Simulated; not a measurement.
**PbSe: energies, forces and stress near the listed structure**

A set of self-consistent runs on PbSe under random distortions, swapped elements, distortions that keep the symmetry, to map its energy surface near the listed cell.

Method: DFT PBE, scalar-relativistic, plane waves, PAW.

## 1. The starting structure

It takes space group Pm-3m (No. 221, cubic). The conventional cell has a = 3.784 Å, b = 3.784 Å, c = 3.784 Å, α = 90.00°, β = 90.00°, γ = 90.00°. Pb (site symmetry m-3m) is surrounded by 8 Se at 3.28 Å. Se (site symmetry m-3m) has 8 Pb at 3.28 Å as nearest neighbours.

Coordinates:

```cif
data_structure
_symmetry_space_group_name_H-M 'P 1'
_symmetry_Int_Tables_number 1
_cell_length_a 3.7843
_cell_length_b 3.7843
_cell_length_c 3.7843
_cell_angle_alpha 90.000
_cell_angle_beta 90.000
_cell_angle_gamma 90.000
_cell_volume 54.20
loop_
_atom_site_label
_atom_site_type_symbol
_atom_site_fract_x
_atom_site_fract_y
_atom_site_fract_z
_atom_site_occupancy
Pb1 Pb 0.00000 0.00000 0.00000 1
Se1 Se 0.50000 0.50000 0.50000 1
```

The structure comes from the Materials Project (structure only).

## 2. One element swapped, cell strained: Pb → Si, first probe

What differs from the listed cell: Si takes all sites of Pb, and lengths are scaled by 0.921 as a first guess of the size; strain xx, yy, zz, yz, xz, xy = +0.7, +0.7, +0.7, +0.0, +0.0, +0.0 %.

Contents of input.yaml:

```yaml
crystal:
  lattice:
    - [3.5085992867, 0.0, 0.0]
    - [0.0, 3.5085992867, 0.0]
    - [0.0, 0.0, 3.5085992867]
  atoms:
    - { symbol: Si, position: [0.0, 0.0, 0.0] }
    - { symbol: Se, position: [0.5, 0.5, 0.5] }
basis:
  ecutwfc: 420
kpoints:
  mp_grid: { grid: [6, 6, 6] }
hamiltonian:
  xc: pbe
scf:
  occupations: { method: gaussian, width: 0.1 }
output:
  forces: true
  stress: true
  eigenvalues: true
```

On the command line:

```
dft run input.yaml --threads 1 --pin off --max-ram 1331MiB --backend cpu --events-out ev --progress --plain --runs-dir out
```

What it wrote, cut to the lines that bear on the results:

```text
Warning: RAYON_NUM_THREADS=1 ignored (pool sized by the plan → 1); use --threads N
[...]
Pseudopotentials: kind: paw
Pseudopotential: Si, paw, valence charge 4, recommended cutoff 420 eV (normal), Si.paw
Pseudopotential: Se, paw, valence charge 16, recommended cutoff 420 eV (normal), Se.paw
Functional definition: PBE
[...]
Crystal: 2 atoms, lattice volume = 43.192 Å³
Basis set: ecut = 420 eV, 847 PW (Γ), exchange–correlation on 48×48×48 points (8 copies of the dense FFT grid, shifted against one another)
Bands: 14, of which v1, the nominal top of the filled ones, is band 10 counted from 1 (9 counted from 0)
Symmetry: 48 space group operations
Space group: Pm-3m (ITA 221), of the structure as read, at distance tolerance 3.5e-5 Å
k-points: 20 of 216
[...]
SCF iter   1: F=—  HF=-6103.805212 eV  |F-HF|=—  |Δ(HF+E_count)|=         —  Δρ=1.76e-3  dr2=1.46e-3  ethr=1.77e-3  ⟨swp⟩=5.8  Hψ=1588  notcnv=0
[...]
SCF iter   6: F=-6103.805338 eV  HF=-6103.805338 eV  |F-HF|=1.37e-8  |Δ(HF+E_count)|=   1.81e-7  Δρ=4.58e-6  dr2=1.28e-8  ethr=5.00e-10  ⟨swp⟩=5.2  Hψ=1283  notcnv=0
[...]
SCF converged after 6 iterations
Free energy (F): -6103.805338 eV
[...]
E sigma→0 (E₀):  -6103.802202 eV
Entropy (-TS):   -0.006272 eV (-3.136 meV/atom)
Fermi energy:    7.915391 eV
[...]
--- Forces (eV/Å), atoms counted from 1 ---
  atom   1  Si    -0.00000000     0.00000000     0.00000000
  atom   2  Se     0.00000000    -0.00000000    -0.00000000
[...]
--- Stress (GPa, compression-positive) ---
       -6.055804      -0.000000       0.000000
        0.000000      -6.055804       0.000000
        0.000000       0.000000      -6.055804
  P = ⅓ Tr σ = -6.0558 GPa (-60.558 kbar)
--- Band table (eV; the first three rows and the last of 20) ---
  k-point 0: bands = ["-39.6864", "-39.6864", "-39.6844", "-39.6844", "-39.6844", "-6.1507", "2.4309", "6.1003", "6.1003", "6.1003", "11.9123", "11.9123", "13.3137", "13.3137"]
[...]
```

Run time: 2 s. Hardware: 1 thread of an x86-64 CPU, shared host; peak memory 0.3 GiB.

## 3. Substitution of an element, cell strained: Pb → Si

input.yaml, as its differences from that of step 2:

```diff
@@ -11,3 +11,3 @@
 kpoints:
-  mp_grid: { grid: [6, 6, 6] }
+  mp_grid: { grid: [12, 12, 12] }
 hamiltonian:
```

On the command line:

```
dft run input.yaml --threads 1 --pin off --max-ram 1331MiB --backend cpu --events-out ev --progress --plain --runs-dir out
```

What it wrote, cut to the lines that bear on the results:

```text
Warning: RAYON_NUM_THREADS=1 ignored (pool sized by the plan → 1); use --threads N
[...]
[... 4 set-up lines as earlier in the session ...]
[...]
Crystal: 2 atoms, lattice volume = 43.192 Å³
Basis set: ecut = 420 eV, 847 PW (Γ), exchange–correlation on 48×48×48 points (8 copies of the dense FFT grid, shifted against one another)
Bands: 14, of which v1, the nominal top of the filled ones, is band 10 counted from 1 (9 counted from 0)
[... 2 set-up lines as earlier in the session ...]
k-points: 84 of 1728
[...]
SCF iter   1: F=—  HF=-6103.813168 eV  |F-HF|=—  |Δ(HF+E_count)|=         —  Δρ=1.45e-3  dr2=7.22e-4  ethr=1.77e-3  ⟨swp⟩=5.5  Hψ=6561  notcnv=0
[...]
SCF iter   6: F=-6103.813600 eV  HF=-6103.813600 eV  |F-HF|=4.75e-10  |Δ(HF+E_count)|=   1.38e-8  Δρ=9.98e-7  dr2=4.50e-10  ethr=5.00e-10  ⟨swp⟩=5.0  Hψ=4977  notcnv=0
[...]
SCF converged after 6 iterations
Free energy (F): -6103.813600 eV
[...]
E sigma→0 (E₀):  -6103.810991 eV
Entropy (-TS):   -0.005218 eV (-2.609 meV/atom)
Fermi energy:    7.939604 eV
[...]
--- Forces (eV/Å), atoms counted from 1 ---
  atom   1  Si    -0.00000000     0.00000000     0.00000000
  atom   2  Se     0.00000000     0.00000000     0.00000000
[...]
--- Stress (GPa, compression-positive) ---
       -6.580926       0.000000       0.000000
        0.000000      -6.580926      -0.000000
        0.000000      -0.000000      -6.580926
  P = ⅓ Tr σ = -6.5809 GPa (-65.809 kbar)
--- Band table (eV; the first three rows and the last of 84) ---
  k-point 0: bands = ["-39.6840", "-39.6840", "-39.6820", "-39.6820", "-39.6820", "-6.1494", "2.4217", "6.1000", "6.1000", "6.1000", "11.9102", "11.9102", "13.3059", "13.3059"]
[...]
```

Wall time 5.7 s (1 thread of an x86-64 CPU, shared host); peak memory 0.36 GiB.

## 4. A change within the space group

What differs from the listed cell: strain xx, yy, zz, yz, xz, xy = -3.6, -3.6, -3.6, +0.0, +0.0, +0.0 %.

Contents of input.yaml:

```yaml
crystal:
  lattice:
    - [3.6483513105, 0.0, 0.0]
    - [0.0, 3.6483513105, 0.0]
    - [0.0, 0.0, 3.6483513105]
  atoms:
    - { symbol: Pb, position: [0.0, 0.0, 0.0] }
    - { symbol: Se, position: [0.5, 0.5, 0.5] }
basis:
  ecutwfc: 420
kpoints:
  mp_grid: { grid: [12, 12, 12] }
hamiltonian:
  xc: pbe
scf:
  occupations: { method: gaussian, width: 0.1 }
output:
  forces: true
  stress: true
  eigenvalues: true
  populations: true
```

On the command line:

```
dft run input.yaml --threads 1 --pin off --max-ram 1331MiB --backend cpu --events-out ev --progress --plain --runs-dir out
```

What it wrote, cut to the lines that bear on the results:

```text
Warning: RAYON_NUM_THREADS=1 ignored (pool sized by the plan → 1); use --threads N
[...]
[... 1 set-up line as earlier in the session ...]
Pseudopotential: Pb, paw, valence charge 14, recommended cutoff 420 eV (normal), Pb.paw
[... 2 set-up lines as earlier in the session ...]
[...]
Crystal: 2 atoms, lattice volume = 48.561 Å³
Basis set: ecut = 420 eV, 949 PW (Γ), exchange–correlation on 50×50×50 points (8 copies of the dense FFT grid, shifted against one another)
Bands: 19, of which v1, the nominal top of the filled ones, is band 15 counted from 1 (14 counted from 0)
[... 1 set-up line as earlier in the session ...]
Space group: Pm-3m (ITA 221), of the structure as read, at distance tolerance 3.6e-5 Å
k-points: 84 of 1728
[...]
SCF iter   1: F=—  HF=-17376.042290 eV  |F-HF|=—  |Δ(HF+E_count)|=         —  Δρ=1.03e-3  dr2=5.39e-4  ethr=1.77e-3  ⟨swp⟩=5.8  Hψ=7701  notcnv=0
[...]
SCF converged after 7 iterations
Free energy (F): -17376.041499 eV
[...]
E sigma→0 (E₀):  -17376.039434 eV
Entropy (-TS):   -0.004130 eV (-2.065 meV/atom)
Fermi energy:    11.236922 eV
[...]
--- Forces (eV/Å), atoms counted from 1 ---
  atom   1  Pb    -0.00000000    -0.00000000    -0.00000000
  atom   2  Se     0.00000000     0.00000000    -0.00000000
[...]
--- Stress (GPa, compression-positive) ---
        6.532833       0.000000       0.000000
        0.000000       6.532833       0.000000
        0.000000       0.000000       6.532833
  P = ⅓ Tr σ = 6.5328 GPa (65.328 kbar)
--- Band table (eV; the first three rows and the last of 84) ---
  k-point 0: bands = ["-35.7477", "-35.7477", "-35.7477", "-35.7472", "-35.7472", "-5.7115", "-5.7115", "-5.5028", "-5.5028", "-5.5028", "-2.7301", "4.4748", "9.4597", "9.4597", "9.4597", "16.2464", "16.2464", "18.1187", "18.1187"]
[...]
--- Löwdin populations: 2 sites ---
  site symbol       q [e]
     0     Pb     13.5855
     1     Se     16.3353
  spilling = 0.002639 (of n_electrons = 30.000000)
```

Wall time 10 s (1 thread of an x86-64 CPU, shared host); peak memory 0.38 GiB.

Per atom:

| atom | Löwdin electrons |
| --- | --- |
| Pb1 | 13.59 |
| Se2 | 16.34 |

## 5. A distortion that keeps the symmetry

Against the listed cell: strain xx, yy, zz, yz, xz, xy = +3.4, +3.4, +3.4, +0.0, +0.0, +0.0 %.

input.yaml, as its differences from that of step 4:

```diff
@@ -2,5 +2,5 @@
   lattice:
-    - [3.6483513105, 0.0, 0.0]
-    - [0.0, 3.6483513105, 0.0]
-    - [0.0, 0.0, 3.6483513105]
+    - [3.9134809099, 0.0, 0.0]
+    - [0.0, 3.9134809099, 0.0]
+    - [0.0, 0.0, 3.9134809099]
   atoms:
@@ -20,2 +20 @@
   eigenvalues: true
-  populations: true
```

On the command line:

```
dft run input.yaml --threads 1 --pin off --max-ram 1331MiB --backend cpu --events-out ev --progress --plain --runs-dir out
```

What it wrote, cut to the lines that bear on the results:

```text
Warning: RAYON_NUM_THREADS=1 ignored (pool sized by the plan → 1); use --threads N
[...]
[... 4 set-up lines as earlier in the session ...]
[...]
Crystal: 2 atoms, lattice volume = 59.936 Å³
Basis set: ecut = 420 eV, 1189 PW (Γ), exchange–correlation on 54×54×54 points (8 copies of the dense FFT grid, shifted against one another)
Bands: 19, of which v1, the nominal top of the filled ones, is band 15 counted from 1 (14 counted from 0)
[... 1 set-up line as earlier in the session ...]
Space group: Pm-3m (ITA 221), of the structure as read, at distance tolerance 3.9e-5 Å
k-points: 84 of 1728
[...]
SCF iter   1: F=—  HF=-17376.069669 eV  |F-HF|=—  |Δ(HF+E_count)|=         —  Δρ=9.35e-4  dr2=1.21e-3  ethr=1.77e-3  ⟨swp⟩=6.1  Hψ=7547  notcnv=0
[...]
SCF iter   7: F=-17376.068927 eV  HF=-17376.068927 eV  |F-HF|=3.35e-10  |Δ(HF+E_count)|=   3.84e-9  Δρ=1.98e-6  dr2=1.65e-9  ethr=3.33e-10  ⟨swp⟩=5.0  Hψ=6378  notcnv=0
[...]
SCF converged after 7 iterations
Free energy (F): -17376.068927 eV
[...]
E sigma→0 (E₀):  -17376.067278 eV
Entropy (-TS):   -0.003298 eV (-1.649 meV/atom)
Fermi energy:    8.142078 eV
[...]
--- Forces (eV/Å), atoms counted from 1 ---
  atom   1  Pb     0.00000000     0.00000000     0.00000000
  atom   2  Se     0.00000000    -0.00000000     0.00000000
[...]
--- Stress (GPa, compression-positive) ---
       -3.949156       0.000000       0.000000
       -0.000000      -3.949156       0.000000
        0.000000       0.000000      -3.949156
  P = ⅓ Tr σ = -3.9492 GPa (-39.492 kbar)
--- Band table (eV; the first three rows and the last of 84) ---
  k-point 0: bands = ["-38.5191", "-38.5191", "-38.5191", "-38.5186", "-38.5186", "-8.8857", "-8.8857", "-8.7763", "-8.7763", "-8.7763", "-4.4828", "0.8305", "6.8704", "6.8704", "6.8704", "13.3500", "13.3500", "13.4978", "13.4978"]
[...]
```

Wall time 11 s (1 thread of an x86-64 CPU, shared host); peak memory 0.4 GiB.

[end of part 1 of 2]
